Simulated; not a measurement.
# ZrIn3: energies, forces and stress near the listed structure

Aim: see how energy, forces, stress and gap of ZrIn3 answer to distortions that keep the symmetry. Nothing is relaxed unless a step says so.

Computed with an electronic-structure code (DFT PBE, scalar-relativistic, plane waves, PAW, unless a step's input says otherwise).

1 further run of the same task is left out (set aside as unsound or not needed).

## Step 1: The starting structure

The structure is tetragonal, space group I4/mmm (No. 139). Conventional cell: a = 4.326 Å, b = 4.326 Å, c = 19.107 Å, α = 90.00°, β = 90.00°, γ = 90.00°. Zr (site symmetry 4mm) is surrounded by 12 In at 3.06 to 3.31 Å. In (site symmetry mmm) is surrounded by 8 In at 3.06 to 3.21 Å and 4 Zr at 3.14 Å. Around In (site symmetry -4m2) lie 8 In at 3.06 to 3.24 Å and 4 Zr at 3.31 Å. In (site symmetry 4mm) is surrounded by 4 Zr at 3.06 Å and 8 In at 3.21 to 3.24 Å.

Structure file:

```cif
data_structure
_symmetry_space_group_name_H-M 'I4/mmm'
_symmetry_Int_Tables_number 139
_cell_length_a 4.3262
_cell_length_b 4.3262
_cell_length_c 19.1067
_cell_angle_alpha 90.000
_cell_angle_beta 90.000
_cell_angle_gamma 90.000
_cell_volume 357.60
loop_
_atom_site_label
_atom_site_type_symbol
_atom_site_symmetry_multiplicity
_atom_site_Wyckoff_symbol
_atom_site_fract_x
_atom_site_fract_y
_atom_site_fract_z
_atom_site_occupancy
Zr1 Zr 4 e 0.50000 0.50000 0.38102 1
In1 In 4 c 0.50000 0.00000 0.00000 1
In2 In 4 d 0.00000 0.50000 0.25000 1
In3 In 4 e 0.50000 0.50000 0.12387 1
```

The structure comes from the Materials Project (structure only).

## Step 2: A distortion that keeps the symmetry

Against the listed cell: strain xx, yy, zz, yz, xz, xy = +3.1, +3.1, +1.6, +0.0, +0.0, +0.0 %; atoms moved by 0.25 Å root mean square, at most 0.47 Å.

Input file input.yaml:

```yaml
crystal:
  lattice:
    - [-2.2293817465, 2.2293817465, 9.7027527546]
    - [2.2293817465, -2.2293817465, 9.7027527546]
    - [2.2293817465, 2.2293817465, -9.7027527546]
  atoms:
    - { symbol: Zr, position: [0.8895046089, 0.8895046089, 0.0] }
    - { symbol: Zr, position: [0.1104953911, 0.1104953911, 0.0] }
    - { symbol: In, position: [0.0, 0.5, 0.5] }
    - { symbol: In, position: [0.5, 0.0, 0.5] }
    - { symbol: In, position: [0.75, 0.25, 0.5] }
    - { symbol: In, position: [0.25, 0.75, 0.5] }
    - { symbol: In, position: [0.648623413, 0.648623413, 0.0] }
    - { symbol: In, position: [0.351376587, 0.351376587, 0.0] }
basis:
  ecutwfc: 420
kpoints:
  mp_grid: { grid: [12, 12, 12] }
hamiltonian:
  xc: pbe
scf:
  occupations: { method: gaussian, width: 0.1 }
output:
  forces: true
  stress: true
  eigenvalues: true
  populations: true
```

The run is started by

```console
dft run input.yaml --threads 1 --pin off --max-ram 2560MiB --backend cpu --events-out ev --progress --plain --runs-dir out
```

What it wrote:

```text
Warning: RAYON_NUM_THREADS=1 ignored (pool sized by the plan → 1); use --threads N
basis.fft_grid_basis auto: the FFT boxes are laid along the combinations [[1, 0, 1], [0, 1, 1], [0, 0, 1]] of the cell's own vectors, 4.459, 4.459 and 10.202 Å long. The dense box has 30×30×72 points. Along the cell's own vectors, as sized, it would have 72×72×72, 5.76 times as many. Of the 16 symmetry operations that the crystal satisfies within crystal.symmetry.tolerance (time reversal apart; of a slab, those that keep its plane) the dense box along the cell's own vectors carries 16, and the one as laid loses 12 of those. basis.fft_grid_basis: typed keeps the cell's own vectors: state it where this run's energies or levels are differenced outside the engine with another run's, or held beside a run that keeps those vectors.
Engine: dft, aarch64-unknown-linux-gnu
Pseudopotentials: kind: paw
Pseudopotential: Zr, paw, valence charge 12, recommended cutoff 420 eV (normal), Zr.paw
Pseudopotential: In, paw, valence charge 13, recommended cutoff 420 eV (normal), In.paw
Functional definition: PBE
  parameter kappa = 0.804
  parameter beta = 0.06672455060314922
  exchange = pbe_x(kappa = kappa, mu = beta*pi^2/3)
  correlation = pbe_c(beta = beta)
Crystal: 8 atoms, lattice volume = 192.896 Å³
Basis set: ecut = 420 eV, 3777 PW (Γ), FFT grids on a1+a3, a2+a3, a3, exchange–correlation on 60×60×144 points (8 copies of the dense FFT grid, shifted against one another)
Bands: 62, of which v1, the nominal top of the filled ones, is band 51 counted from 1 (50 counted from 0)
Symmetry: 16 space group operations
Space group: I4/mmm (ITA 139), of the structure as read, at distance tolerance 5.8e-5 Å
k-points: 163 of 1728
Non-local potential: Zr, projectors of the file, l = 0: 3, l = 1: 2, l = 2: 2, l = 3: 2
Non-local potential: In, projectors of the file, l = 0: 2, l = 1: 2, l = 2: 2, l = 3: 2
PAW form: soft (Blöchl's): semilocal exchange-correlation on the pseudo side does not see the compensation charge
PAW one-centre angular grid: Zr, 590 points (default); XC on 64 Gauss nodes
PAW one-centre angular grid: In, 590 points (default); XC on 64 Gauss nodes
Initial density: superposition of atomic densities (neutral atoms: chi_scale 0, normalization atom), corrected by the library's trained network
Initial wavefunctions: pseudopotential atomic-orbital guess
Functional: x = pbe(κ = 0.804, μ = 0.2195149727645171), c = pbe(β = 0.06672455060314922)
SCF iter   1: F=—  HF=-41955.486364 eV  |F-HF|=—  |Δ(HF+E_count)|=         —  Δρ=2.04e-3  dr2=2.86e-2  ethr=1.77e-3  ⟨swp⟩=6.4  Hψ=38422  notcnv=0
preconditioner: auto → Kerker (q_TF=auto, 2.453 Å⁻¹)  [metal: Δε(μ)=0.002 eV  Ē_g=13.058 eV  σ=0.100 eV  W_gap=0.01  n_scr=50 (ndim 8)  ℏωp=24.8 eV  f_vac=0.000  D(μ)=3.27/eV (n_scr^D=20)]
SCF iter   2: F=—  HF=-41955.485639 eV  |F-HF|=—  |Δ(HF+E_count)|=   7.24e-4  Δρ=1.30e-3  dr2=1.54e-2  ethr=2.80e-5  ⟨swp⟩=1.6  Hψ=11936  notcnv=0  defer=1
SCF iter   3: F=—  HF=-41955.484027 eV  |F-HF|=—  |Δ(HF+E_count)|=   1.61e-3  Δρ=2.62e-4  dr2=9.19e-4  ethr=1.51e-5  ⟨swp⟩=2.0  Hψ=11020  notcnv=0  defer=1
SCF iter   4: F=—  HF=-41955.483942 eV  |F-HF|=—  |Δ(HF+E_count)|=   8.56e-5  Δρ=1.04e-4  dr2=4.31e-5  ethr=9.01e-7  ⟨swp⟩=2.0  Hψ=10997  notcnv=0  defer=1
SCF iter   5: F=—  HF=-41955.483946 eV  |F-HF|=—  |Δ(HF+E_count)|=   3.93e-6  Δρ=2.75e-5  dr2=3.38e-6  ethr=4.23e-8  ⟨swp⟩=2.0  Hψ=11596  notcnv=0  defer=1
SCF iter   6: F=—  HF=-41955.483946 eV  |F-HF|=—  |Δ(HF+E_count)|=   2.88e-8  Δρ=8.90e-6  dr2=2.74e-7  ethr=3.31e-9  ⟨swp⟩=2.5  Hψ=17347  notcnv=0  defer=1
SCF iter   7: F=-41955.483946 eV  HF=-41955.483946 eV  |F-HF|=5.41e-9  |Δ(HF+E_count)|=   2.91e-8  Δρ=2.82e-6  dr2=2.20e-8  ethr=9.80e-11  ⟨swp⟩=9.0  Hψ=37548  notcnv=0
SCF 1 converged in 7 iterations: F = -41955.483946 eV  dr2 = 2.20e-8
SCF converged after 7 iterations
Free energy (F): -41955.483946 eV
Harris-Foulkes:  -41955.483946 eV  (|F-HF|=5.41e-9)
Internal energy: -41955.467633 eV  (E = F + TS)
E sigma→0 (E₀):  -41955.475789 eV
Entropy (-TS):   -0.016313 eV (-2.039 meV/atom)
Fermi energy:    12.080723 eV
--- Per-component energies (eV) ---
  E_band       = -272.781759
  E_kinetic    = 2118.659776
  E_local      = -7604.477471  (includes V_loc(G=0)·N_el)
  E_nonlocal   = 2358.845144
  E_hartree    = 2902.916687
  E_xc         = -1616.834573
  E_vxc        = -979.934134  (∫ρ·V_xc dr)
  E_paw        = -30831.466897  (= ΣΔE_a)
  E_vpaw       = -1971.709734  (= ΣTr[D̂ρ^β])
  E_aug_tail   = 0.000204  (compensation charges beyond the density's cutoff)
  E_ewald      = -9283.110503
  E_smearing   = -0.016313  (= −TS)
  E_closure    = 0.000000  (closes the sum)
  Σ components = -41955.483946   (vs F -41955.483946, Δ=0.00e0)
--- Forces (eV/Å), atoms counted from 1 ---
  atom   1  Zr     0.00000000    -0.00000000    -0.64862704
  atom   2  Zr    -0.00000000    -0.00000000     0.64862704
  atom   3  In     0.00000000    -0.00000000    -0.00000000
  atom   4  In     0.00000000     0.00000000     0.00000000
  atom   5  In     0.00000000     0.00000000     0.00000000
  atom   6  In    -0.00000000     0.00000000    -0.00000000
  atom   7  In    -0.00000000    -0.00000000    -1.81346157
  atom   8  In     0.00000000     0.00000000     1.81346157
  max |Σ_I F_I| component: 8.88e-16 eV/Å
--- Stress (GPa, compression-positive) ---
       -1.207793      -0.000000       0.000000
       -0.000000      -1.207793       0.000000
        0.000000      -0.000000      -1.738229
  P = ⅓ Tr σ = -1.3846 GPa (-13.846 kbar)
--- Band table (eV; the first three rows and the last of 163) ---
  k-point 0: bands = ["-37.5372", "-37.5367", "-15.5732", "-15.5550", "-15.5454", "-15.5454", "-15.5449", "-15.5449", "-3.2971", "-3.2247", "-3.1828", "-3.1828", "-3.1141", "-2.9512", "-2.9512", "-2.8955", "-2.7941", "-2.6729", "-2.6067", "-2.5798", "-2.5696", "-2.5629", "-2.5400", "-2.5221", "-2.5130", "-2.5130", "-2.4943", "-2.4458", "-2.4258", "-2.4258", "-2.4050", "-2.3458", "-2.3458", "-2.1759", "-2.1759", "-2.1590", "-2.0780", "-1.9325", "2.1539", "4.0759", "4.8450", "8.8364", "9.6430", "9.7029", "9.8823", "10.0078", "10.0078", "10.6282", "10.6282", "11.9640", "12.1067", "12.6050", "12.6050", "12.9993", "13.0033", "13.3806", "13.5486", "13.5486", "13.9610", "14.6806", "15.3973", "15.8819"]
  k-point 1: bands = ["-37.5372", "-37.5366", "-15.5728", "-15.5550", "-15.5465", "-15.5463", "-15.5463", "-15.5460", "-3.2782", "-3.2099", "-3.1771", "-3.1686", "-3.0977", "-2.9561", "-2.9544", "-2.8873", "-2.8055", "-2.6525", "-2.6100", "-2.5757", "-2.5721", "-2.5715", "-2.5616", "-2.5389", "-2.5154", "-2.5023", "-2.4873", "-2.4419", "-2.4395", "-2.4244", "-2.3901", "-2.3486", "-2.3359", "-2.1904", "-2.1749", "-2.1682", "-2.0881", "-1.9598", "2.2699", "4.1777", "4.9546", "8.8607", "8.8611", "9.1873", "9.3573", "10.0279", "10.4992", "10.8677", "10.8814", "11.9483", "12.2472", "12.4101", "12.5336", "12.7730", "13.3619", "13.4497", "13.5286", "13.7607", "13.8995", "15.0379", "15.0931", "15.1843"]
  k-point 2: bands = ["-37.5370", "-37.5365", "-15.5715", "-15.5552", "-15.5500", "-15.5494", "-15.5492", "-15.5488", "-3.2354", "-3.1701", "-3.1604", "-3.1295", "-3.0439", "-2.9719", "-2.9607", "-2.8700", "-2.8374", "-2.6709", "-2.6210", "-2.6061", "-2.5759", "-2.5758", "-2.5571", "-2.5322", "-2.5204", "-2.5050", "-2.4782", "-2.4529", "-2.4336", "-2.4235", "-2.3560", "-2.3454", "-2.3075", "-2.2291", "-2.1979", "-2.1721", "-2.1292", "-2.0159", "2.6173", "4.4841", "5.2572", "7.9324", "8.4643", "8.7734", "8.7885", "10.1484", "10.2819", "10.6469", "11.1478", "11.2065", "12.1144", "12.9015", "13.1439", "13.1503", "13.2877", "13.3158", "13.5664", "13.6747", "14.3044", "14.3308", "14.6146", "15.8077"]
  k-point 162: bands = ["-37.5372", "-37.5367", "-15.5727", "-15.5555", "-15.5454", "-15.5454", "-15.5448", "-15.5448", "-3.2971", "-3.2253", "-3.1844", "-3.1844", "-3.1133", "-2.9488", "-2.9488", "-2.8974", "-2.7928", "-2.6756", "-2.5997", "-2.5965", "-2.5673", "-2.5468", "-2.5349", "-2.5221", "-2.5009", "-2.4897", "-2.4897", "-2.4610", "-2.4610", "-2.4503", "-2.4044", "-2.3371", "-2.3371", "-2.1737", "-2.1737", "-2.1589", "-2.0779", "-1.9325", "2.2507", "3.4916", "6.0558", "7.1571", "9.4549", "9.9639", "9.9639", "10.7155", "10.7238", "10.7238", "10.8725", "10.9122", "12.2754", "12.4209", "12.4209", "12.9994", "13.0033", "13.4437", "13.8954", "13.8954", "14.6544", "14.6742", "14.9557", "14.9557"]
--- Löwdin populations: 8 sites ---
  site symbol       q [e]
     0     Zr     11.5413
     1     Zr     11.5413
     2     In     13.1612
     3     In     13.1612
     4     In     13.0614
     5     In     13.0614
     6     In     13.1528
     7     In     13.1528
  spilling = 0.001633 (of n_electrons = 102.000000)
```

It took 2.2 min on 1 thread of Arm Neoverse V1, shared host; peak memory 1.3 GiB.

Site by site:

| atom | Löwdin electrons |
| --- | --- |
| Zr1 | 11.54 |
| Zr2 | 11.54 |
| In3 | 13.16 |
| In4 | 13.16 |
| In5 | 13.06 |
| In6 | 13.06 |
| In7 | 13.15 |
| In8 | 13.15 |

The Löwdin counts miss 0.17 of the 102 electrons, which the atomic orbitals do not span, so they are no charges.

## Step 3: All points side by side

```
step                                  case  energy (meV/atom)  pressure (GPa)  largest force (eV/Å)  gap on the mesh (eV)
                  listed cell, run earlier                  0             1.6                  0.01                  0.00
   2  a distortion that keeps the symmetry             +131.1            -1.4                  1.81                  0.00
```

Energies are counted from the listed cell, with the smearing taken to zero. A gap of 0.00 means none on the mesh at this level.

At the listed geometry the pressure is 1.6 GPa and the largest force 0.01 eV/Å: not this functional's equilibrium. No comparable point lies below the listed cell.
